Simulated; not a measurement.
**Molecular dynamics of Ga$_{8}$SiN$_{8}$**

The input (input.yaml):

```yaml
accuracy: low
crystal:
  lattice:
    - [-3.19, -5.525242, 0.0]
    - [4.785, -2.762621, 0.0]
    - [0.0, 0.0, 5.189]
  atoms:
    - { symbol: Ga, position: [0.48472365, 0.63941061, -0.06397613] }
    - { symbol: Ga, position: [0.46906041, 0.29242245, 0.46803644] }
    - { symbol: "N", position: [0.44227481, 0.60816531, 0.30870583] }
    - { symbol: "N", position: [0.50357367, 0.30781075, 0.83126309] }
    - { symbol: Ga, position: [0.25924051, 0.15541434, -0.02306698] }
    - { symbol: Ga, position: [0.2465399, 0.80759733, 0.47211161] }
    - { symbol: "N", position: [0.23739261, 0.12462859, 0.34107745] }
    - { symbol: "N", position: [0.25576919, 0.83443808, 0.8383381] }
    - { symbol: Ga, position: [0.03813261, 0.65434451, 0.00184223] }
    - { symbol: Ga, position: [0.00354206, 0.28959836, 0.49958332] }
    - { symbol: "N", position: [0.01185612, 0.62815634, 0.3718745] }
    - { symbol: "N", position: [0.02448233, 0.34111051, 0.865927] }
    - { symbol: Ga, position: [0.76589288, 0.18233168, -0.02149252] }
    - { symbol: Ga, position: [0.79335361, 0.90469568, 0.62823354] }
    - { symbol: "N", position: [0.73965729, 0.3051173, 0.31553757] }
    - { symbol: "N", position: [0.75130196, 0.79792431, 1.02745379] }
    - { symbol: Si, position: [0.72115269, 0.63301115, 0.32816906] }
basis:
  ecutwfc: 420.0
kpoints:
  mp_grid: { grid: [2, 3, 3] }
hamiltonian:
  xc: pbe
  dispersion: d3bj
  pseudopotentials: { kind: paw, paw: { folder: soft_1 } }
scf:
  occupations: { method: fermi_dirac, width: 0.1 }
  lower_state_search: "off"
md:
  timestep: 1
  n_steps: 170
  ensemble: nvt_nose_hoover
  temperature: 1200.0
  initial_velocities: maxwell_boltzmann
  seed: 126651
  nose_hoover: { tau: 100.0, chain_length: 3 }
```

Command:

```bash
$ dft run input.yaml --threads 2 --pin off --max-ram 5120MiB --backend cpu --events-out ev --progress --plain --runs-dir out
```

It starts from a partly relaxed structure (largest force component 0.08 eV/Å).

Output, in part (step lines):

```
md step     0: t =     0.00 fs  T =  1200.0 K  F+E_penalty+E_count = -33977.45231393 eV  E_kin = 2.481792 eV  conserved = -33974.97052195 eV  (12 SCF iters)
md step     1: t =     1.00 fs  T =  1191.8 K  F+E_penalty+E_count = -33977.43520531 eV  E_kin = 2.464762 eV  conserved = -33974.97044373 eV  (7 SCF iters)
md step     2: t =     2.00 fs  T =  1166.9 K  F+E_penalty+E_count = -33977.38360216 eV  E_kin = 2.413356 eV  conserved = -33974.97025083 eV  (7 SCF iters)
md step     3: t =     3.00 fs  T =  1126.9 K  F+E_penalty+E_count = -33977.30050344 eV  E_kin = 2.330572 eV  conserved = -33974.96995450 eV  (7 SCF iters)
md step     4: t =     4.00 fs  T =  1073.9 K  F+E_penalty+E_count = -33977.19056482 eV  E_kin = 2.221061 eV  conserved = -33974.96957273 eV  (7 SCF iters)
md step     5: t =     5.00 fs  T =  1011.0 K  F+E_penalty+E_count = -33977.05980601 eV  E_kin = 2.090833 eV  conserved = -33974.96913059 eV  (4 SCF iters)
md step     6: t =     6.00 fs  T =   941.3 K  F+E_penalty+E_count = -33976.91521034 eV  E_kin = 1.946857 eV  conserved = -33974.96865847 eV  (3 SCF iters)
md step     7: t =     7.00 fs  T =   868.7 K  F+E_penalty+E_count = -33976.76423255 eV  E_kin = 1.796563 eV  conserved = -33974.96819108 eV  (2 SCF iters)
[... lines left out ...]
md step   169: t =   169.00 fs  T =   786.5 K  F+E_penalty+E_count = -33975.51222143 eV  E_kin = 1.626561 eV  conserved = -33974.96726415 eV  (2 SCF iters)
md step   170: t =   170.00 fs  T =   770.9 K  F+E_penalty+E_count = -33975.47373307 eV  E_kin = 1.594254 eV  conserved = -33974.96723204 eV  (8 SCF iters)
```

The steps, from the saved trajectory:

```csv
time (fs),T (K),potential energy less start (eV),conserved less start (meV/atom)
0,1200,0.000,0.00
5,1011,0.393,0.08
10,666,1.109,0.20
15,495,1.466,0.19
20,496,1.469,0.14
25,515,1.439,0.13
30,505,1.474,0.14
35,488,1.524,0.13
40,473,1.573,0.14
45,499,1.541,0.15
50,584,1.393,0.13
55,655,1.280,0.11
60,654,1.323,0.12
65,585,1.505,0.14
70,496,1.728,0.17
75,467,1.822,0.19
80,559,1.668,0.17
85,700,1.424,0.12
90,768,1.339,0.14
95,792,1.346,0.17
100,847,1.288,0.17
105,927,1.178,0.15
110,979,1.125,0.14
115,950,1.236,0.14
120,837,1.513,0.18
125,752,1.725,0.20
130,728,1.805,0.16
135,677,1.941,0.18
140,636,2.053,0.23
145,730,1.887,0.20
150,895,1.578,0.15
155,973,1.455,0.15
160,936,1.571,0.17
165,854,1.776,0.19
170,771,1.979,0.19
```

All steps were run. The conserved energy stayed within 0.23 meV per atom of its start (net change 0.19 meV per atom), so the integration is sound. The mean temperature of the second half is 31 % below the set value. A run of 0.17 ps of so small a system gives no equilibrium averages. Limits of this set-up: a small cell, in which the defect meets its images, low accuracy level.

Mean squared displacements from the first frame to the last, about the centre of mass: Ga 0.03 Å², N 0.02 Å², Si 0.02 Å².

Last frame:

```xyz
17
Lattice="-3.1900 -5.5252 0.0000 4.7850 -2.7626 0.0000 0.0000 0.0000 5.1890" Properties=species:S:1:pos:R:3
Ga 1.537 -4.340 -0.331
Ga -0.014 -3.298 2.496
N 1.530 -4.096 1.538
N -0.254 -3.644 4.311
Ga 0.038 -2.008 -0.059
Ga 3.126 -3.587 2.394
N -0.053 -1.707 1.679
N 3.368 -3.663 4.239
Ga 3.056 -2.075 0.028
Ga 1.405 -0.790 2.601
N 2.947 -1.771 1.868
N 1.662 -1.228 4.396
Ga -1.711 -4.851 -0.018
Ga 1.518 -6.864 3.157
N -0.861 -4.831 1.607
N 1.557 -6.278 5.372
Si 0.660 -5.631 1.685
```

Time of the run: 13 min on 2 threads of Arm Neoverse V2 (shared host), peak memory 0.74 GiB.
